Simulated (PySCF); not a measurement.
# CRh radical: EPR parameters

Aim: compute the EPR parameters of CRh radical (`[C]#[Rh]`).

Computed with PySCF 2.14.0 and routines of our own; the level stands in each step. Atoms count from 0.

**Experimental background.**

From Aldegunde, Hutson, Hyperfine structure of 2Sigma molecules containing alkaline-earth atoms, arXiv:1711.09467: a(iso) of 103Rh -1097 MHz; a(iso) of 13C 66 MHz.

How close the calculation comes is told below.

## (1) The starting structure

2 atoms, charge 0, multiplicity 2; geometry from: GFN2-xTB.

## (2) Geometry optimisation at PBE0-D3(BJ)/def2-SVP

Job settings and geometry (Å):

```
{"job": {"xc": "PBE0", "basis": "def2-SVP", "d3": "d3bj", "grid": 1, "maxiter": 30, "shake": 0.01, "kind": "geom"}, "charge": 0, "multiplicity": 2}
C      0.909420    -0.028810     0.001770
Rh    -0.891930    -0.000010    -0.013890
```

Launch:

```sh
$ OMP_NUM_THREADS=1 python heavy_run.py task.json out
```

One launch serves the whole session: the jobs run in the order shown.

Standard output:

```text
step   0  E = -148.38849669  max force = 0.117961
step   1  E = -148.41533246  max force = 0.000452
step   2  E = -148.41533266  max force = 0.000319
optimisation converged
```

It took 9.4 s on 1 thread of Arm Neoverse V1, shared host; peak memory 0.26 GiB.

Step by step:

| step | energy from step 0 (eV) | largest force component (eV/Å) |
| --- | --- | --- |
| 0 | 0.0000 | 6.0658 |
| 1 | -0.7302 | 0.0232 |
| 2 | -0.7302 | 0.0164 |

The bond:

| bond | before (Å) | after (Å) | change (Å) |
| --- | --- | --- | --- |
| C0–Rh1 | 1.802 | 1.601 | -0.201 |

The final coordinates are the input of the step that follows.

| at the end point | value |
| --- | --- |
| point group (found at 0.08 Å tolerance) | Cinfv |
| rotational constants (GHz, main isotopes) | 18.349, 18.349 |
| dipole moment (D) | 1.70 |
| ⟨S²⟩ | 0.753 |

## (3) EPR parameters: PBE0/pcH-1 Rh:dyall-v2z, spin–orbit

Job settings and geometry (Å):

```
{"job": {"kind": "hepr", "xc": "PBE0", "basis": {"default": "pcH-1", "Rh": "dyall-v2z"}, "rel": "so"}, "charge": 0, "multiplicity": 2}
C      0.809048    -0.027422     0.001028
Rh    -0.791558    -0.001398    -0.013148
```

Level: PBE0/pcH-1 Rh:dyall-v2z EPR parameters from three collinear SCF solutions, X2C with spin-orbit coupling, screened-nuclear two-electron part, Gaussian nuclei, gas phase.

Standard output:

```text
spin-free SCF
start: lowest of 5 solutions in x2c-SVPall, at 0.0000 0.0000 0.0000 0.0000 0.0000 Eh above it
final grid: 25432 points
cycle   1  E = -4821.3419788650  dE = -4.296e-01  |g| = 4.027e-01  |ddm| = 5.134e-01
cycle   2  E = -4821.3409863294  dE =  9.925e-04  |g| = 1.019e-01  |ddm| = 5.628e-02
cycle   3  E = -4821.3263120903  dE =  1.467e-02  |g| = 2.405e-01  |ddm| = 1.380e-01
cycle   4  E = -4821.3397660121  dE = -1.345e-02  |g| = 8.483e-02  |ddm| = 1.394e-01
cycle   5  E = -4821.3424489694  dE = -2.683e-03  |g| = 6.238e-03  |ddm| = 4.141e-02
cycle   6  E = -4821.3424605753  dE = -1.161e-05  |g| = 4.271e-04  |ddm| = 4.738e-03
cycle   7  E = -4821.3424608785  dE = -3.032e-07  |g| = 3.100e-04  |ddm| = 1.093e-03
cycle   8  E = -4821.3424610103  dE = -1.319e-07  |g| = 1.891e-04  |ddm| = 8.615e-04
cycle   9  E = -4821.3424610817  dE = -7.132e-08  |g| = 4.498e-05  |ddm| = 6.812e-04
cycle  10  E = -4821.3424610906  dE = -8.886e-09  |g| = 2.723e-05  |ddm| = 1.497e-04
converged SCF energy = -4821.3424610906
two-component SCF, magnetisation along principal axis 1
cycle   1  E = -4821.0080854832  dE = -4.821e+03  |FDS-SDF| = 6.318e+01
cycle   2  E = -4821.7562108386  dE = -7.481e-01  |FDS-SDF| = 2.268e-01
cycle   3  E = -4821.7566047171  dE = -3.939e-04  |FDS-SDF| = 8.956e-03
cycle   4  E = -4821.7566490662  dE = -4.435e-05  |FDS-SDF| = 8.931e-03
cycle   5  E = -4821.7566587961  dE = -9.730e-06  |FDS-SDF| = 7.643e-03
cycle   6  E = -4821.7566769905  dE = -1.819e-05  |FDS-SDF| = 2.995e-03
cycle   7  E = -4821.7566878326  dE = -1.084e-05  |FDS-SDF| = 1.174e-03
cycle   8  E = -4821.7566897699  dE = -1.937e-06  |FDS-SDF| = 4.376e-04
cycle   9  E = -4821.7566901568  dE = -3.869e-07  |FDS-SDF| = 1.980e-04
cycle  10  E = -4821.7566903443  dE = -1.874e-07  |FDS-SDF| = 1.085e-04
cycle  11  E = -4821.7566903854  dE = -4.115e-08  |FDS-SDF| = 4.659e-05
cycle  12  E = -4821.7566903961  dE = -1.072e-08  |FDS-SDF| = 2.195e-05
converged, E = -4821.7566903961
two-component SCF, magnetisation along principal axis 2
cycle   1  E = -4821.0080854833  dE = -4.821e+03  |FDS-SDF| = 6.318e+01
cycle   2  E = -4821.7562111535  dE = -7.481e-01  |FDS-SDF| = 2.268e-01
cycle   3  E = -4821.7566050898  dE = -3.939e-04  |FDS-SDF| = 8.954e-03
cycle   4  E = -4821.7566494288  dE = -4.434e-05  |FDS-SDF| = 8.927e-03
cycle   5  E = -4821.7566591506  dE = -9.722e-06  |FDS-SDF| = 7.641e-03
cycle   6  E = -4821.7566773390  dE = -1.819e-05  |FDS-SDF| = 2.991e-03
cycle   7  E = -4821.7566881956  dE = -1.086e-05  |FDS-SDF| = 1.174e-03
cycle   8  E = -4821.7566901685  dE = -1.973e-06  |FDS-SDF| = 4.409e-04
cycle   9  E = -4821.7566905918  dE = -4.233e-07  |FDS-SDF| = 2.083e-04
cycle  10  E = -4821.7566908204  dE = -2.286e-07  |FDS-SDF| = 1.166e-04
cycle  11  E = -4821.7566908739  dE = -5.350e-08  |FDS-SDF| = 5.048e-05
cycle  12  E = -4821.7566908871  dE = -1.324e-08  |FDS-SDF| = 2.326e-05
converged, E = -4821.7566908871
two-component SCF, magnetisation along principal axis 3
cycle   1  E = -4821.0080854832  dE = -4.821e+03  |FDS-SDF| = 6.318e+01
cycle   2  E = -4821.7562111535  dE = -7.481e-01  |FDS-SDF| = 2.268e-01
cycle   3  E = -4821.7566050898  dE = -3.939e-04  |FDS-SDF| = 8.954e-03
cycle   4  E = -4821.7566494288  dE = -4.434e-05  |FDS-SDF| = 8.927e-03
cycle   5  E = -4821.7566591505  dE = -9.722e-06  |FDS-SDF| = 7.641e-03
cycle   6  E = -4821.7566773391  dE = -1.819e-05  |FDS-SDF| = 2.991e-03
cycle   7  E = -4821.7566881956  dE = -1.086e-05  |FDS-SDF| = 1.174e-03
cycle   8  E = -4821.7566901685  dE = -1.973e-06  |FDS-SDF| = 4.409e-04
cycle   9  E = -4821.7566905918  dE = -4.233e-07  |FDS-SDF| = 2.083e-04
cycle  10  E = -4821.7566908204  dE = -2.286e-07  |FDS-SDF| = 1.166e-04
cycle  11  E = -4821.7566908739  dE = -5.354e-08  |FDS-SDF| = 5.048e-05
cycle  12  E = -4821.7566908872  dE = -1.322e-08  |FDS-SDF| = 2.326e-05
converged, E = -4821.7566908872

g tensor 2.00206 2.07915 2.07915   isotropic 2.05345

Hyperfine (MHz)
atom isotope      a_iso        A1        A2        A3
  0    13C       52.67      38.82      38.82      80.37
  1  103Rh    -1109.93   -1125.35   -1102.21   -1102.21

Field gradients (au) and densities at the nuclei (bohr^-3)
atom        Vxx        Vyy        Vzz        centre      nuclear mean
  0 C      0.2538     0.2538    -0.5076        127.546        127.544
  1 Rh    -2.4287    -2.4287     4.8574     119229.369     116895.747
without picture change
  1 Rh                           4.9145                    239926.468
```

It took 43 s on 1 thread of Arm Neoverse V1, shared host; peak memory 0.64 GiB.

Key values:

| quantity | value |
| --- | --- |
| g(iso) | 2.0535 |

Mulliken spin populations:

| atom | value (e) |
| --- | --- |
| C0 | 0.18 |
| Rh1 | 0.82 |

The fields below are evaluated on a grid from the run's orbitals.

ELF in a plane through or near 2 of the atoms.

Ten even steps from ' ' (0.00) to '@' (0.98):
```
                                                        
          ................                              
        ..::::::::::::........                          
      ..::::::::::::::::::::::..............            
    ....::::::::::::::::::::::::::::----::::..          
  ....::::......::::::::::::--==++++******++++::        
  ..::::........::--====--::==**####%%%%%%%%##++::      
..::::::..  ..::==++##**++--++######%%@@@@@@@@##==..    
..::::........--**##++++**++****--::%%@@@@@@@@%%**..    
..::::......::++**==++++==****==--**==%%@@@@@@@@**::    
..::::......::++**==++**==****====**==%%@@@@@@@@**::    
..::::........--**##++++**++****----%%@@@@@@@@%%**..    
..::::::..  ..::==++##**++--++######%%@@@@@@@@%%==..    
  ..::::........::--==----::==**####%%%%%%%%##++::      
  ....::::......::::::::::::--==++++******++++::        
    ....::::::::::::::::::::::::::::----::::..          
      ..::::::::::::::::::::::..............            
        ..::::::::::::........                          
          ................                              
                                                        
```
The map spans 6.8 Å across and 5.2 Å up, centred on the molecule. Atoms in the plane (x, y in Å): C0 (0.8, 0.0), Rh1 (-0.8, 0.0).

On the surface of density 0.002 e/bohr³ the electrostatic potential runs from -0.54 V near C0 to 2.21 V near Rh1.

The spin density lies nearest to Rh1 79 %; C0 21 %.

## (4) EPR parameters: PBE0/pcH-1 Rh:dyall-v2z, spin-free

Job settings and geometry (Å):

```
{"job": {"kind": "hepr", "xc": "PBE0", "basis": {"default": "pcH-1", "Rh": "dyall-v2z"}, "rel": "sf"}, "charge": 0, "multiplicity": 2}
C      0.809048    -0.027422     0.001028
Rh    -0.791558    -0.001398    -0.013148
```

Method: PBE0/pcH-1 Rh:dyall-v2z EPR parameters from three collinear SCF solutions, X2C without spin-orbit coupling, Gaussian nuclei, gas phase.

Standard output:

```text
spin-free SCF
start: lowest of 5 solutions in x2c-SVPall, at 0.0000 0.0000 0.0000 0.0000 0.0000 Eh above it
final grid: 25432 points
cycle   1  E = -4821.3419788650  dE = -4.296e-01  |g| = 4.027e-01  |ddm| = 5.134e-01
cycle   2  E = -4821.3409863294  dE =  9.925e-04  |g| = 1.019e-01  |ddm| = 5.628e-02
cycle   3  E = -4821.3263120903  dE =  1.467e-02  |g| = 2.405e-01  |ddm| = 1.380e-01
cycle   4  E = -4821.3397660121  dE = -1.345e-02  |g| = 8.483e-02  |ddm| = 1.394e-01
cycle   5  E = -4821.3424489694  dE = -2.683e-03  |g| = 6.238e-03  |ddm| = 4.141e-02
cycle   6  E = -4821.3424605753  dE = -1.161e-05  |g| = 4.271e-04  |ddm| = 4.738e-03
cycle   7  E = -4821.3424608785  dE = -3.032e-07  |g| = 3.100e-04  |ddm| = 1.093e-03
cycle   8  E = -4821.3424610103  dE = -1.319e-07  |g| = 1.891e-04  |ddm| = 8.615e-04
cycle   9  E = -4821.3424610817  dE = -7.132e-08  |g| = 4.498e-05  |ddm| = 6.812e-04
cycle  10  E = -4821.3424610906  dE = -8.886e-09  |g| = 2.723e-05  |ddm| = 1.497e-04
converged SCF energy = -4821.3424610906
two-component SCF, magnetisation along principal axis 1
cycle   1  E = -4821.3424610895  dE = -4.821e+03  |FDS-SDF| = 3.851e-05
cycle   2  E = -4821.3424610907  dE = -1.195e-09  |FDS-SDF| = 7.012e-05
converged, E = -4821.3424610907
two-component SCF, magnetisation along principal axis 2
cycle   1  E = -4821.3424610895  dE = -4.821e+03  |FDS-SDF| = 3.851e-05
cycle   2  E = -4821.3424610907  dE = -1.199e-09  |FDS-SDF| = 7.012e-05
converged, E = -4821.3424610907
two-component SCF, magnetisation along principal axis 3
cycle   1  E = -4821.3424610895  dE = -4.821e+03  |FDS-SDF| = 3.851e-05
cycle   2  E = -4821.3424610907  dE = -1.189e-09  |FDS-SDF| = 7.012e-05
converged, E = -4821.3424610907

g tensor 2.00248 2.00253 2.00253   isotropic 2.00251

Hyperfine (MHz)
atom isotope      a_iso        A1        A2        A3
  0    13C       47.60      29.20      29.20      84.40
  1  103Rh    -1110.21   -1124.77   -1102.93   -1102.93

Field gradients (au) and densities at the nuclei (bohr^-3)
atom        Vxx        Vyy        Vzz        centre      nuclear mean
  0 C      0.2551     0.2551    -0.5102        127.547        127.545
  1 Rh    -2.4327    -2.4327     4.8654     119193.694     116860.028
without picture change
  1 Rh                           4.9310                    239931.528
```

It took 19 s on 1 thread of Arm Neoverse V1, shared host; peak memory 0.61 GiB.

In short:

| quantity | value |
| --- | --- |
| g(iso) | 2.0025 |

## (5) EPR parameters: PBE0/pcH-1 Rh:dyall-v2z, non-relativistic

Job settings and geometry (Å):

```
{"job": {"kind": "hepr", "xc": "PBE0", "basis": {"default": "pcH-1", "Rh": "dyall-v2z"}, "rel": "nr"}, "charge": 0, "multiplicity": 2}
C      0.809048    -0.027422     0.001028
Rh    -0.791558    -0.001398    -0.013148
```

Level: PBE0/pcH-1 Rh:dyall-v2z EPR parameters from three collinear SCF solutions, non-relativistic, Gaussian nuclei, gas phase.

Standard output:

```text
non-relativistic SCF
start: lowest of 5 solutions in x2c-SVPall, at 0.0000 0.0000 0.0000 0.0000 0.0000 Eh above it
final grid: 25432 points
cycle   1  E = -4725.6319107053  dE = -6.949e+01  |g| = 3.368e+00  |ddm| = 9.502e-01
cycle   2  E = -4725.3502272904  dE =  2.817e-01  |g| = 1.562e+00  |ddm| = 5.691e-01
cycle   3  E = -4723.1225166257  dE =  2.228e+00  |g| = 2.750e+00  |ddm| = 1.716e+00
cycle   4  E = -4725.5415435829  dE = -2.419e+00  |g| = 6.566e-01  |ddm| = 1.592e+00
cycle   5  E = -4725.7133585286  dE = -1.718e-01  |g| = 1.880e-01  |ddm| = 4.604e-01
cycle   6  E = -4725.7252760247  dE = -1.192e-02  |g| = 8.430e-02  |ddm| = 1.148e-01
cycle   7  E = -4725.7270051398  dE = -1.729e-03  |g| = 2.767e-02  |ddm| = 4.958e-02
cycle   8  E = -4725.7272613459  dE = -2.562e-04  |g| = 5.602e-03  |ddm| = 1.151e-02
cycle   9  E = -4725.7272731360  dE = -1.179e-05  |g| = 3.161e-04  |ddm| = 2.505e-03
cycle  10  E = -4725.7272732435  dE = -1.075e-07  |g| = 3.187e-04  |ddm| = 7.269e-04
cycle  11  E = -4725.7272733214  dE = -7.784e-08  |g| = 6.038e-05  |ddm| = 6.854e-04
cycle  12  E = -4725.7272733310  dE = -9.572e-09  |g| = 3.017e-05  |ddm| = 1.706e-04
converged SCF energy = -4725.7272733310
two-component SCF, magnetisation along principal axis 1
cycle   1  E = -4725.7272733310  dE = -4.726e+03  |FDS-SDF| = 4.266e-05
cycle   2  E = -4725.7272733323  dE = -1.283e-09  |FDS-SDF| = 8.257e-05
converged, E = -4725.7272733323
two-component SCF, magnetisation along principal axis 2
cycle   1  E = -4725.7272733310  dE = -4.726e+03  |FDS-SDF| = 4.266e-05
cycle   2  E = -4725.7272733323  dE = -1.272e-09  |FDS-SDF| = 8.257e-05
converged, E = -4725.7272733323
two-component SCF, magnetisation along principal axis 3
cycle   1  E = -4725.7272733309  dE = -4.726e+03  |FDS-SDF| = 4.266e-05
cycle   2  E = -4725.7272733322  dE = -1.301e-09  |FDS-SDF| = 8.257e-05
converged, E = -4725.7272733322

Hyperfine (MHz)
atom isotope      a_iso        A1        A2        A3
  0    13C       28.89       8.15       8.15      70.37
  1  103Rh     -859.76    -872.55    -853.37    -853.37

Field gradients (au) and densities at the nuclei (bohr^-3)
atom        Vxx        Vyy        Vzz        centre      nuclear mean
  0 C      0.2626     0.2626    -0.5251        126.777        126.775
  1 Rh    -2.4273    -2.4273     4.8547      63324.864      63147.684
```

Run time: 8.7 s. Hardware: 1 thread of Arm Neoverse V1, shared host; peak memory 0.56 GiB.

## (6) Results

| quantity | value |
| --- | --- |
| point group | Cinfv |
| rotational constants (main isotopes) | 18.35, 18.35 GHz |
| g(iso) (step 3, PBE0/pcH-1 Rh:dyall-v2z, spin–orbit) | 2.0535 |
| a(iso) (step 3, PBE0/pcH-1 Rh:dyall-v2z, spin–orbit) | 103Rh Rh1 -1109.9, 13C C0 52.7 MHz |
| surface potential, least and greatest | -0.54 V and 2.21 V |
| g(iso) (step 4, PBE0/pcH-1 Rh:dyall-v2z, spin-free) | 2.0025 |
| a(iso) (step 4, PBE0/pcH-1 Rh:dyall-v2z, spin-free) | 103Rh Rh1 -1110.2, 13C C0 47.6 MHz |
| a(iso) (step 5, PBE0/pcH-1 Rh:dyall-v2z, non-relativistic) | 103Rh Rh1 -859.8, 13C C0 28.9 MHz |

What this shows: The optimisation took 2 steps and gained 0.730 eV; among the close pairs (by a distance rule), C0–Rh1 changed most, from 1.802 to 1.601 Å. Without spin-orbit coupling g stays near the free electron's, so those rows hold no g shift.

Measured a(iso) of 103Rh: -1097 MHz (Ne matrix; Aldegunde, Hutson, Hyperfine structure of 2Sigma molecules containing alkaline-earth atoms, arXiv:1711.09467); step 3, PBE0/pcH-1 Rh:dyall-v2z, spin–orbit gives -1110 MHz.

Measured a(iso) of 13C: 66 MHz (Ne matrix; Aldegunde, Hutson, Hyperfine structure of 2Sigma molecules containing alkaline-earth atoms, arXiv:1711.09467); step 3, PBE0/pcH-1 Rh:dyall-v2z, spin–orbit gives 53 MHz.

Measured a(iso) of 103Rh: -1097 MHz (Ne matrix; Aldegunde, Hutson, Hyperfine structure of 2Sigma molecules containing alkaline-earth atoms, arXiv:1711.09467); step 4, PBE0/pcH-1 Rh:dyall-v2z, spin-free gives -1110 MHz.

Measured a(iso) of 13C: 66 MHz (Ne matrix; Aldegunde, Hutson, Hyperfine structure of 2Sigma molecules containing alkaline-earth atoms, arXiv:1711.09467); step 4, PBE0/pcH-1 Rh:dyall-v2z, spin-free gives 48 MHz.

Measured a(iso) of 103Rh: -1097 MHz (Ne matrix; Aldegunde, Hutson, Hyperfine structure of 2Sigma molecules containing alkaline-earth atoms, arXiv:1711.09467); step 5, PBE0/pcH-1 Rh:dyall-v2z, non-relativistic gives -860 MHz.

Measured a(iso) of 13C: 66 MHz (Ne matrix; Aldegunde, Hutson, Hyperfine structure of 2Sigma molecules containing alkaline-earth atoms, arXiv:1711.09467); step 5, PBE0/pcH-1 Rh:dyall-v2z, non-relativistic gives 29 MHz.
